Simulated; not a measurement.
**TiNi: further runs on the relaxed cell**

This session takes TiNi and sets out to relax it again with other functionals.

Program: an electronic-structure code. Level of theory: DFT PBE, scalar-relativistic, plane waves, PAW. These are calculated values, not measurements.

## 1. The system as given

The structure is monoclinic, space group P2_1/m (No. 11). The conventional cell has a = 2.932 Å, b = 4.015 Å, c = 4.930 Å, α = 90.00°, β = 107.42°, γ = 90.00°. Ti (site symmetry m) is surrounded by 7 Ni at 2.54 to 2.60 Å. Ni (site symmetry m) is surrounded by 7 Ti at 2.54 to 2.60 Å and 2 Ni at 2.57 Å.

Coordinates:

```
CELL_PARAMETERS angstrom
2.92080 0.00000 -0.25486
0.00000 4.01518 0.00000
-1.06142 0.00000 4.81430
ATOMIC_POSITIONS crystal
Ti 0.35650 0.75000 0.71417
Ti 0.64350 0.25000 0.28583
Ni 0.91443 0.25000 0.82972
Ni 0.08557 0.75000 0.17028
```

It is the result of an earlier relaxation at this level (volume 13.84 Å³/atom; gap on the mesh: none (metal)).

## 2. The cell under PBEsol

Input file input.yaml:

```yaml
crystal:
  lattice:
    - [2.9207982306, 0.0, -0.2548600331]
    - [0.0, 4.0151764851, 0.0]
    - [-1.0614170442, 0.0, 4.8142969079]
  atoms:
    - { symbol: Ti, position: [0.3565033068, 0.75, 0.7141726799] }
    - { symbol: Ti, position: [0.6434966932, 0.25, 0.2858273201] }
    - { symbol: Ni, position: [0.9144301652, 0.25, 0.8297181499] }
    - { symbol: Ni, position: [0.0855698348, 0.75, 0.1702818501] }
basis:
  ecutwfc: 420
kpoints:
  mp_grid: { grid: [14, 10, 10] }
hamiltonian:
  xc: pbesol
scf:
  occupations: { method: gaussian, width: 0.1 }
output:
  forces: true
  stress: true
  eigenvalues: true
relax:
  adjacent_minimum: "off"
  f_tol: 0.005
  max_steps: 50
  cell: { stress_tol: 0.05 }
```

The run is started by

```
> dft run input.yaml --threads 2 --pin off --max-ram 5120MiB --backend cpu --events-out ev --progress --plain --runs-dir out
```

The log of the run:

```text
Warning: RAYON_NUM_THREADS=2 ignored (pool sized by the plan → 2); use --threads N
Engine: dft, x86_64-unknown-linux-gnu
Pseudopotentials: kind: paw
Pseudopotential: Ti, paw, valence charge 12, recommended cutoff 420 eV (normal), Ti.paw
Pseudopotential: Ni, paw, valence charge 18, recommended cutoff 420 eV (normal), Ni.paw
Functional definition: PBEsol
  exchange = pbesol_x
  correlation = pbesol_c
Crystal: 4 atoms, lattice volume = 55.374 Å³
Basis set: ecut = 420 eV, 1083 PW (Γ), exchange–correlation on 40×54×72 points (8 copies of the dense FFT grid, shifted against one another)
Bands: 36, of which v1, the nominal top of the filled ones, is band 30 counted from 1 (29 counted from 0)
Symmetry: 4 space group operations
Space group: P21/m (ITA 11), of the structure as read, at distance tolerance 3.8e-5 Å
k-points: 432 of 1400
Non-local potential: Ti, projectors of the file, l = 0: 3, l = 1: 2, l = 2: 3, l = 3: 1
Non-local potential: Ni, projectors of the file, l = 0: 3, l = 1: 2, l = 2: 3, l = 3: 1
PAW form: soft (Blöchl's): semilocal exchange-correlation on the pseudo side does not see the compensation charge
PAW frozen core: Ti, regenerated for the run's functional, and the local potential with it (the file was generated under x = pbe(κ = 0.804, μ = 0.2195149727645171), c = pbe(β = 0.06672455060314922))
PAW frozen core: Ni, regenerated for the run's functional, and the local potential with it (the file was generated under x = pbe(κ = 0.804, μ = 0.2195149727645171), c = pbe(β = 0.06672455060314922))
PAW one-centre angular grid: Ti, 590 points (default); XC on 64 Gauss nodes
PAW one-centre angular grid: Ni, 590 points (default); XC on 64 Gauss nodes
Initial density: superposition of atomic densities (neutral atoms: chi_scale 0, normalization atom), corrected by the library's trained network
Initial wavefunctions: pseudopotential atomic-orbital guess
Functional: x = pbesol(κ = 0.804, μ = 0.12345679012345678), c = pbesol(β = 0.046)
SCF iter   1: F=—  HF=-16559.398232 eV  |F-HF|=—  |Δ(HF+E_count)|=         —  Δρ=2.47e-2  dr2=1.99e-1  ethr=1.77e-3  ⟨swp⟩=3.5  Hψ=47191  notcnv=0
preconditioner: auto → Kerker (q_TF=auto, 2.765 Å⁻¹)  [metal: Δε(μ)=0.008 eV  Ē_g=3.705 eV  σ=0.100 eV  W_gap=0.05  n_scr=22 (ndim 8)  ℏωp=26.4 eV  f_vac=0.000  D(μ)=1.93/eV (n_scr^D=12)]
SCF iter   2: F=—  HF=-16559.371248 eV  |F-HF|=—  |Δ(HF+E_count)|=   2.70e-2  Δρ=4.72e-3  dr2=1.03e-2  ethr=3.32e-4  ⟨swp⟩=2.5  Hψ=26246  notcnv=0  defer=347
SCF iter   3: F=—  HF=-16559.369211 eV  |F-HF|=—  |Δ(HF+E_count)|=   2.04e-3  Δρ=2.19e-3  dr2=2.94e-3  ethr=1.71e-5  ⟨swp⟩=1.2  Hψ=15367  notcnv=0  defer=347
SCF iter   4: F=—  HF=-16559.368598 eV  |F-HF|=—  |Δ(HF+E_count)|=   6.13e-4  Δρ=6.41e-4  dr2=3.12e-4  ethr=4.90e-6  ⟨swp⟩=2.0  Hψ=20558  notcnv=0  defer=347
SCF iter   5: F=—  HF=-16559.368548 eV  |F-HF|=—  |Δ(HF+E_count)|=   4.97e-5  Δρ=1.82e-4  dr2=2.37e-5  ethr=5.20e-7  ⟨swp⟩=2.2  Hψ=22031  notcnv=0  defer=347
SCF iter   6: F=—  HF=-16559.368515 eV  |F-HF|=—  |Δ(HF+E_count)|=   3.35e-5  Δρ=5.95e-5  dr2=1.17e-6  ethr=3.95e-8  ⟨swp⟩=2.0  Hψ=23771  notcnv=0  defer=347
SCF iter   7: F=-16559.368515 eV  HF=-16559.368515 eV  |F-HF|=2.55e-8  |Δ(HF+E_count)|=   1.51e-7  Δρ=1.13e-5  dr2=5.60e-8  ethr=1.67e-10  ⟨swp⟩=6.8  Hψ=64601  notcnv=0
SCF 1 converged in 7 iterations: F = -16559.368515 eV  dr2 = 5.60e-8
relax step   1: F+E_penalty+E_count = -16559.36851467 eV  Δ(F+E_penalty+E_count) = +0.000e0 eV  max|allowed force component| = 9.535e-2 eV/Å  Δτ_max = 0.0000 Å  P = -6.546 GPa  Ω = 55.374 Å³  (7 SCF iters, dr2 threshold 1.00e-7 eV, accepted)
Crystal: 4 atoms, lattice volume = 53.114 Å³
Basis set: ecut = 420 eV, 1051 PW (Γ), exchange–correlation on 40×54×72 points (8 copies of the dense FFT grid, shifted against one another)
Initial density: handed on by an earlier stage of this run
Initial wavefunctions: those handed on with the density
iter 1 solved again at ethr=1.55e-4 eV; its pass at ethr=3.10e-3 eV (dr2=9.31e-2 eV) is discarded
SCF iter   1: F=—  HF=-16559.422090 eV  |F-HF|=—  |Δ(HF+E_count)|=         —  Δρ=1.47e-2  dr2=9.39e-2  ethr=1.55e-4  ⟨swp⟩=1.0  Hψ=72257  notcnv=0
preconditioner: auto → Kerker (q_TF=auto, 2.784 Å⁻¹)  [metal: Δε(μ)=0.011 eV  Ē_g=3.840 eV  σ=0.100 eV  W_gap=0.06  n_scr=22 (ndim 8)  ℏωp=27.0 eV  f_vac=0.000  D(μ)=1.96/eV (n_scr^D=12)]
SCF iter   2: F=—  HF=-16559.415939 eV  |F-HF|=—  |Δ(HF+E_count)|=   6.15e-3  Δρ=3.69e-3  dr2=8.61e-3  ethr=1.55e-4  ⟨swp⟩=1.8  Hψ=16292  notcnv=0
SCF iter   3: F=—  HF=-16559.415157 eV  |F-HF|=—  |Δ(HF+E_count)|=   7.82e-4  Δρ=1.39e-3  dr2=1.30e-3  ethr=1.43e-5  ⟨swp⟩=1.0  Hψ=15553  notcnv=0
SCF iter   4: F=—  HF=-16559.415100 eV  |F-HF|=—  |Δ(HF+E_count)|=   5.72e-5  Δρ=3.93e-4  dr2=4.26e-5  ethr=2.17e-6  ⟨swp⟩=1.6  Hψ=17541  notcnv=0
SCF iter   5: F=—  HF=-16559.415073 eV  |F-HF|=—  |Δ(HF+E_count)|=   2.67e-5  Δρ=6.45e-5  dr2=2.35e-6  ethr=7.11e-8  ⟨swp⟩=2.0  Hψ=27335  notcnv=0
SCF iter   6: F=-16559.415073 eV  HF=-16559.415073 eV  |F-HF|=1.80e-7  |Δ(HF+E_count)|=   4.78e-7  Δρ=1.82e-5  dr2=2.56e-7  ethr=6.67e-10  ⟨swp⟩=6.4  Hψ=67473  notcnv=0
SCF 2 converged in 6 iterations: F = -16559.415073 eV  dr2 = 2.56e-7
relax step   2: F+E_penalty+E_count = -16559.41507268 eV  Δ(F+E_penalty+E_count) = -4.656e-2 eV  max|allowed force component| = 8.392e-2 eV/Å  Δτ_max = 0.0102 Å  P = -0.121 GPa  Ω = 53.114 Å³  energy of the carried Pulay correction = +4.650e-4 eV  (6 SCF iters, dr2 threshold 4.00e-7 eV, accepted)
Crystal: 4 atoms, lattice volume = 53.131 Å³
iter 1 solved again at ethr=4.14e-6 eV; its pass at ethr=3.10e-3 eV (dr2=2.49e-3 eV) is discarded
SCF iter   1: F=—  HF=-16559.416291 eV  |F-HF|=—  |Δ(HF+E_count)|=         —  Δρ=1.65e-3  dr2=2.43e-3  ethr=4.14e-6  ⟨swp⟩=2.6  Hψ=69030  notcnv=0
preconditioner: auto → Kerker (q_TF=auto, 2.784 Å⁻¹)  [metal: Δε(μ)=0.008 eV  Ē_g=3.879 eV  σ=0.100 eV  W_gap=0.05  n_scr=22 (ndim 8)  ℏωp=27.0 eV  f_vac=0.000  D(μ)=1.98/eV (n_scr^D=12)]
SCF iter   2: F=—  HF=-16559.416068 eV  |F-HF|=—  |Δ(HF+E_count)|=   2.23e-4  Δρ=7.63e-4  dr2=7.67e-4  ethr=4.05e-6  ⟨swp⟩=1.0  Hψ=15552  notcnv=0
SCF iter   3: F=—  HF=-16559.415921 eV  |F-HF|=—  |Δ(HF+E_count)|=   1.48e-4  Δρ=3.15e-4  dr2=7.39e-5  ethr=1.28e-6  ⟨swp⟩=2.0  Hψ=20887  notcnv=0
SCF iter   4: F=—  HF=-16559.415880 eV  |F-HF|=—  |Δ(HF+E_count)|=   4.09e-5  Δρ=1.32e-4  dr2=6.67e-6  ethr=1.23e-7  ⟨swp⟩=2.0  Hψ=22046  notcnv=0
iter 5 did not close the SCF: its close was put off for the readings that it lacked (scf_convergence_deferred on its scf_iter line)
SCF iter   5: F=-16559.415878 eV  HF=-16559.415879 eV  |F-HF|=2.58e-7  |Δ(HF+E_count)|=   1.07e-6  Δρ=2.54e-5  dr2=3.65e-7  ethr=1.11e-8  ⟨swp⟩=2.1  Hψ=21097  notcnv=0
SCF iter   6: F=-16559.415879 eV  HF=-16559.415879 eV  |F-HF|=1.50e-8  |Δ(HF+E_count)|=   7.20e-8  Δρ=6.72e-6  dr2=2.82e-8  ethr=6.08e-10  ⟨swp⟩=3.3  Hψ=60161  notcnv=0
SCF 3 converged in 6 iterations: F = -16559.415879 eV  dr2 = 2.82e-8
relax step   3: F+E_penalty+E_count = -16559.41587854 eV  Δ(F+E_penalty+E_count) = -8.059e-4 eV  max|allowed force component| = 1.857e-2 eV/Å  Δτ_max = 0.0080 Å  P = -0.035 GPa  Ω = 53.131 Å³  energy of the carried Pulay correction = +4.614e-4 eV  (6 SCF iters, dr2 threshold 4.00e-7 eV, accepted)
Crystal: 4 atoms, lattice volume = 53.137 Å³
iter 1 solved again at ethr=2.00e-7 eV; its pass at ethr=3.10e-3 eV (dr2=1.20e-4 eV) is discarded
SCF iter   1: F=—  HF=-16559.415995 eV  |F-HF|=—  |Δ(HF+E_count)|=         —  Δρ=3.56e-4  dr2=1.16e-4  ethr=2.00e-7  ⟨swp⟩=2.0  Hψ=69816  notcnv=0
preconditioner: auto → Kerker (q_TF=auto, 2.784 Å⁻¹)  [metal: Δε(μ)=0.008 eV  Ē_g=3.875 eV  σ=0.100 eV  W_gap=0.05  n_scr=22 (ndim 8)  ℏωp=27.0 eV  f_vac=0.000  D(μ)=2.00/eV (n_scr^D=12)]
SCF iter   2: F=—  HF=-16559.415994 eV  |F-HF|=—  |Δ(HF+E_count)|=   6.30e-7  Δρ=1.60e-4  dr2=3.66e-5  ethr=1.94e-7  ⟨swp⟩=1.0  Hψ=15552  notcnv=0
SCF iter   3: F=—  HF=-16559.415950 eV  |F-HF|=—  |Δ(HF+E_count)|=   4.45e-5  Δρ=6.62e-5  dr2=3.74e-6  ethr=6.10e-8  ⟨swp⟩=2.1  Hψ=20751  notcnv=0
SCF iter   4: F=—  HF=-16559.415949 eV  |F-HF|=—  |Δ(HF+E_count)|=   6.19e-7  Δρ=3.30e-5  dr2=4.07e-7  ethr=6.23e-9  ⟨swp⟩=2.0  Hψ=21281  notcnv=0
iter 5 did not close the SCF: its close was put off for the readings that it lacked (scf_convergence_deferred on its scf_iter line)
SCF iter   5: F=-16559.415949 eV  HF=-16559.415949 eV  |F-HF|=1.67e-8  |Δ(HF+E_count)|=   6.14e-8  Δρ=6.20e-6  dr2=2.22e-8  ethr=6.78e-10  ⟨swp⟩=2.2  Hψ=22652  notcnv=0
SCF iter   6: F=-16559.415949 eV  HF=-16559.415949 eV  |F-HF|=6.29e-10  |Δ(HF+E_count)|=   3.75e-9  Δρ=1.45e-6  dr2=1.21e-9  ethr=3.71e-11  ⟨swp⟩=2.1  Hψ=50100  notcnv=0
SCF 4 converged in 6 iterations: F = -16559.415949 eV  dr2 = 1.21e-9
relax step   4: F+E_penalty+E_count = -16559.41594917 eV  Δ(F+E_penalty+E_count) = -7.063e-5 eV  max|allowed force component| = 8.075e-3 eV/Å  Δτ_max = 0.0012 Å  P = -0.011 GPa  Ω = 53.137 Å³  energy of the carried Pulay correction = +4.601e-4 eV  (6 SCF iters, dr2 threshold 7.78e-8 eV, accepted)
Crystal: 4 atoms, lattice volume = 53.138 Å³
iter 1 solved again at ethr=4.43e-9 eV; its pass at ethr=3.10e-3 eV (dr2=2.66e-6 eV) is discarded
SCF iter   1: F=—  HF=-16559.415999 eV  |F-HF|=—  |Δ(HF+E_count)|=         —  Δρ=1.26e-4  dr2=3.45e-6  ethr=4.43e-9  ⟨swp⟩=3.0  Hψ=83988  notcnv=0
preconditioner: auto → Kerker (q_TF=auto, 2.784 Å⁻¹)  [metal: Δε(μ)=0.004 eV  Ē_g=3.874 eV  σ=0.100 eV  W_gap=0.02  n_scr=22 (ndim 8)  ℏωp=27.0 eV  f_vac=0.000  D(μ)=2.01/eV (n_scr^D=12)]
SCF iter   2: F=—  HF=-16559.415971 eV  |F-HF|=—  |Δ(HF+E_count)|=   2.80e-5  Δρ=6.89e-5  dr2=1.30e-6  ethr=4.43e-9  ⟨swp⟩=1.0  Hψ=15559  notcnv=0
SCF iter   3: F=—  HF=-16559.415970 eV  |F-HF|=—  |Δ(HF+E_count)|=   2.96e-7  Δρ=1.27e-5  dr2=6.40e-8  ethr=2.17e-9  ⟨swp⟩=2.0  Hψ=21582  notcnv=0
iter 4 did not close the SCF: its close was put off for the readings that it lacked (scf_convergence_deferred on its scf_iter line)
SCF iter   4: F=-16559.415970 eV  HF=-16559.415970 eV  |F-HF|=1.73e-8  |Δ(HF+E_count)|=   9.71e-9  Δρ=6.70e-6  dr2=1.87e-8  ethr=1.07e-10  ⟨swp⟩=2.7  Hψ=26564  notcnv=0
iter 5 did not close the SCF: its close was put off for the readings that it lacked (scf_convergence_deferred on its scf_iter line)
SCF iter   5: F=-16559.415970 eV  HF=-16559.415970 eV  |F-HF|=5.82e-10  |Δ(HF+E_count)|=   2.38e-9  Δρ=1.46e-6  dr2=9.25e-10  ethr=3.11e-11  ⟨swp⟩=2.0  Hψ=20588  notcnv=0
SCF iter   6: F=-16559.415970 eV  HF=-16559.415970 eV  |F-HF|=2.91e-11  |Δ(HF+E_count)|=  1.42e-10  Δρ=3.58e-7  dr2=5.32e-11  ethr=1.54e-12  ⟨swp⟩=2.0  Hψ=44738  notcnv=0
SCF 5 converged in 6 iterations: F = -16559.415970 eV  dr2 = 5.32e-11
relax step   5: F+E_penalty+E_count = -16559.41597028 eV  Δ(F+E_penalty+E_count) = -2.111e-5 eV  max|allowed force component| = 4.184e-3 eV/Å  Δτ_max = 0.0010 Å  P = -0.000 GPa  Ω = 53.138 Å³  energy of the carried Pulay correction = +4.599e-4 eV  (6 SCF iters, dr2 threshold 2.36e-8 eV, accepted)
Initial wavefunctions: pseudopotential atomic-orbital guess (no wavefunctions were taken with the density)
iter 1 solved again at ethr=3.36e-8 eV; its pass at ethr=3.10e-3 eV (dr2=2.02e-5 eV) is discarded
SCF iter   1: F=—  HF=-16559.415552 eV  |F-HF|=—  |Δ(HF+E_count)|=         —  Δρ=4.76e-5  dr2=1.70e-7  ethr=3.36e-8  ⟨swp⟩=3.0  Hψ=95153  notcnv=0
SCF iter   2: F=—  HF=-16559.415523 eV  |F-HF|=—  |Δ(HF+E_count)|=   2.98e-5  Δρ=2.27e-5  dr2=4.59e-8  ethr=2.83e-10  ⟨swp⟩=2.0  Hψ=28471  notcnv=0
SCF iter   3: F=—  HF=-16559.415523 eV  |F-HF|=—  |Δ(HF+E_count)|=   3.97e-8  Δρ=8.85e-6  dr2=7.39e-9  ethr=7.65e-11  ⟨swp⟩=2.0  Hψ=19489  notcnv=0
SCF iter   4: F=—  HF=-16559.415523 eV  |F-HF|=—  |Δ(HF+E_count)|=   4.01e-9  Δρ=1.76e-6  dr2=1.10e-9  ethr=1.23e-11  ⟨swp⟩=2.0  Hψ=19828  notcnv=0
iter 5 did not close the SCF: its close was put off for the readings that it lacked (scf_convergence_deferred on its scf_iter line)
SCF iter   5: F=-16559.415523 eV  HF=-16559.415523 eV  |F-HF|=3.64e-12  |Δ(HF+E_count)|=  9.82e-11  Δρ=1.81e-7  dr2=1.55e-11  ethr=1.84e-12  ⟨swp⟩=2.0  Hψ=19233  notcnv=0
SCF iter   6: F=-16559.415523 eV  HF=-16559.415523 eV  |F-HF|=7.28e-12  |Δ(HF+E_count)|=  3.64e-12  Δρ=1.03e-7  dr2=5.12e-12  ethr=1.00e-12  ⟨swp⟩=3.0  Hψ=53495  notcnv=0
SCF 6 converged in 6 iterations: F = -16559.415523 eV  dr2 = 5.12e-12
relax step   6: F+E_penalty+E_count = -16559.41552266 eV  Δ(F+E_penalty+E_count) = +4.476e-4 eV  max|allowed force component| = 4.108e-3 eV/Å  Δτ_max = 0.0000 Å  P = +0.005 GPa  Ω = 53.138 Å³  stress off target by 8.78e-3 GPa  SCF on the basis re-selected at this cell (its energy is not comparable with the rows above)  (6 SCF iters)
basis re-selected at this cell: Δ(F+E_penalty+E_count) = +4.476e-4 eV, ΔP = +0.005 GPa vs the last step (what re-selecting the basis moved, of the pressure what is left beyond the Pulay correction that the steps carried, after the strain that the cell walked since its last selection, with what the two solves' SCF thresholds leave and, on support functions, any second-order correction that the steps lacked; it is no measure of the basis error at this ecutwfc). This SCF's stress stands 8.78e-3 GPa from its target on what of the cell is left free (relax.cell.stress_tol is 5.00e-2 GPa) and its largest allowed force component is 4.11e-3 eV/Å (relax.f_tol is 5.00e-3 eV/Å): within both
SCF converged after 6 iterations
Free energy (F): -16559.415523 eV
Harris-Foulkes:  -16559.415523 eV  (|F-HF|=7.28e-12)
Internal energy: -16559.405475 eV  (E = F + TS)
E sigma→0 (E₀):  -16559.410499 eV
Entropy (-TS):   -0.010048 eV (-2.512 meV/atom)
Fermi energy:    16.321065 eV
--- Per-component energies (eV) ---
  E_band       = -897.886692
  E_kinetic    = 1115.044934
  E_local      = -9410.237268  (includes V_loc(G=0)·N_el)
  E_nonlocal   = 1282.160164
  E_hartree    = 3979.631868
  E_xc         = -365.698381
  E_vxc        = -466.104705  (∫ρ·V_xc dr)
  E_paw        = -5229.056697  (= ΣΔE_a)
  E_vpaw       = -1378.015012  (= ΣTr[D̂ρ^β])
  E_aug_tail   = 0.001221  (compensation charges beyond the density's cutoff)
  E_ewald      = -7931.924663
  E_core_change = 0.673346  (= ΣΔE_core)
  E_smearing   = -0.010048  (= −TS)
  E_closure    = 0.000000  (closes the sum)
  Σ components = -16559.415523   (vs F -16559.415523, Δ=0.00e0)
--- Forces (eV/Å), atoms counted from 1 ---
  atom   1  Ti     0.00035708    -0.00000000     0.00410762
  atom   2  Ti    -0.00035708     0.00000000    -0.00410762
  atom   3  Ni    -0.00015106    -0.00000000    -0.00179665
  atom   4  Ni     0.00015106     0.00000000     0.00179665
  max |Σ_I F_I| component: 0.00e0 eV/Å
--- Stress (GPa, compression-positive) ---
        0.008780      -0.000000       0.000116
       -0.000000       0.002477       0.000000
        0.000116       0.000000       0.002286
  P = ⅓ Tr σ = 0.0045 GPa (0.045 kbar)
--- Band table (eV; the first three rows and the last of 432) ---
  k-point 0: bands = ["-87.0393", "-87.0303", "-47.6471", "-47.5913", "-47.5900", "-47.5579", "-47.5095", "-47.5007", "-40.4099", "-40.3699", "-16.8480", "-16.8086", "-16.7049", "-16.6280", "-16.5985", "-16.5617", "8.5034", "12.0835", "12.4372", "12.4925", "12.6962", "13.6633", "13.9909", "14.1996", "14.2341", "14.3921", "14.5931", "14.6242", "15.6744", "16.4542", "16.8178", "16.8910", "17.9492", "18.0845", "18.3569", "18.7264"]
  k-point 1: bands = ["-87.0393", "-87.0303", "-47.6471", "-47.5913", "-47.5900", "-47.5580", "-47.5095", "-47.5007", "-40.4090", "-40.3705", "-16.8456", "-16.8052", "-16.7073", "-16.6330", "-16.5991", "-16.5610", "8.5825", "12.1126", "12.3594", "12.5283", "12.6711", "13.6503", "13.9304", "14.1963", "14.2131", "14.4102", "14.5876", "14.5884", "15.6559", "16.4419", "16.8036", "16.9094", "17.6454", "18.1264", "18.4143", "18.7339"]
  k-point 2: bands = ["-87.0393", "-87.0303", "-47.6470", "-47.5914", "-47.5899", "-47.5584", "-47.5095", "-47.5007", "-40.4067", "-40.3722", "-16.8391", "-16.7952", "-16.7141", "-16.6471", "-16.6007", "-16.5592", "8.8143", "12.0380", "12.2671", "12.6188", "12.6312", "13.6190", "13.7738", "14.1067", "14.2458", "14.4483", "14.4783", "14.5700", "15.6198", "16.4205", "16.7325", "16.9610", "17.2844", "18.2288", "18.5735", "18.6215"]
  k-point 431: bands = ["-87.0334", "-87.0334", "-47.6291", "-47.6291", "-47.5604", "-47.5604", "-47.5271", "-47.5271", "-40.3425", "-40.3425", "-16.9840", "-16.9840", "-16.7427", "-16.7427", "-16.6664", "-16.6664", "12.1911", "12.1911", "12.5745", "12.5745", "13.5584", "13.5584", "13.6518", "13.6518", "14.4196", "14.4196", "15.4582", "15.4582", "15.9744", "15.9744", "16.3613", "16.3613", "17.0032", "17.0032", "18.8371", "18.8371"]
--- Relaxed structure (5 steps of the walk, 5 accepted, 1 SCFs on fresh bases) ---
  F+E_penalty+E_count = -16559.41552266 eV   max|allowed force component| = 4.108e-3 eV/Å   (the final SCF, on the basis selected at the relaxed cell)
  cell:  # Å, volume = 53.1383 Å³
    - [2.8720027758032587, -9.728885663696443e-19, -0.2504785325150246]
    - [-3.5299456946104963e-19, 3.9686380284348552, 1.12818528093364e-17]
    - [-1.0418153176324338, 1.3620537914299198e-17, 4.752955458424577]
  atoms:
    - { symbol: Ti, position: [0.3563711252987182, 0.75, 0.7138646965979076] }
    - { symbol: Ti, position: [0.6436288747012817, 0.24999999999999997, 0.2861353034020921] }
    - { symbol: Ni, position: [0.9146439648452414, 0.24999999999999997, 0.83016800515483] }
    - { symbol: Ni, position: [0.0853560351547588, 0.75, 0.16983199484517003] }
```

Wall time 2.3 min (2 threads of Intel Xeon at 2.70GHz, shared host); peak memory 0.92 GiB.

Step by step:

```
step  E - E(step 1) (eV/cell)  largest force component (eV/Å)  pressure (GPa)  volume (Å³)
   1                   0.0000                          0.0954           -6.55        55.37
   2                  -0.0466                          0.0839           -0.12        53.11
   3                  -0.0474                          0.0186           -0.03        53.13
   4                  -0.0474                          0.0081           -0.01        53.14
   5                  -0.0475                          0.0042            0.00        53.14
   6                  -0.0470                          0.0041            0.00        53.14
```

Step 1 is the start. Step 6 repeats the geometry before it on a plane-wave basis chosen anew for that cell, so its energy need not be comparable with the rows above.

|  | before | after | change |
| --- | --- | --- | --- |
| a (Å) | 2.932 | 2.883 | -1.7 % |
| b (Å) | 4.015 | 3.969 | -1.2 % |
| c (Å) | 4.930 | 4.866 | -1.3 % |
| β (°) | 107.42 | 107.35 | -0.1 % |
| volume (Å³/atom) | 13.84 | 13.28 | -4.0 % |
| shortest distance (Å) | 2.544 | 2.511 | -1.3 % |
| space group (0.01 Å) | P2_1/m | P2_1/m | same |

The run keeps the 4 symmetry operations of the start, so it could not have lowered the symmetry.

(Part 1 of 4 ends here.)
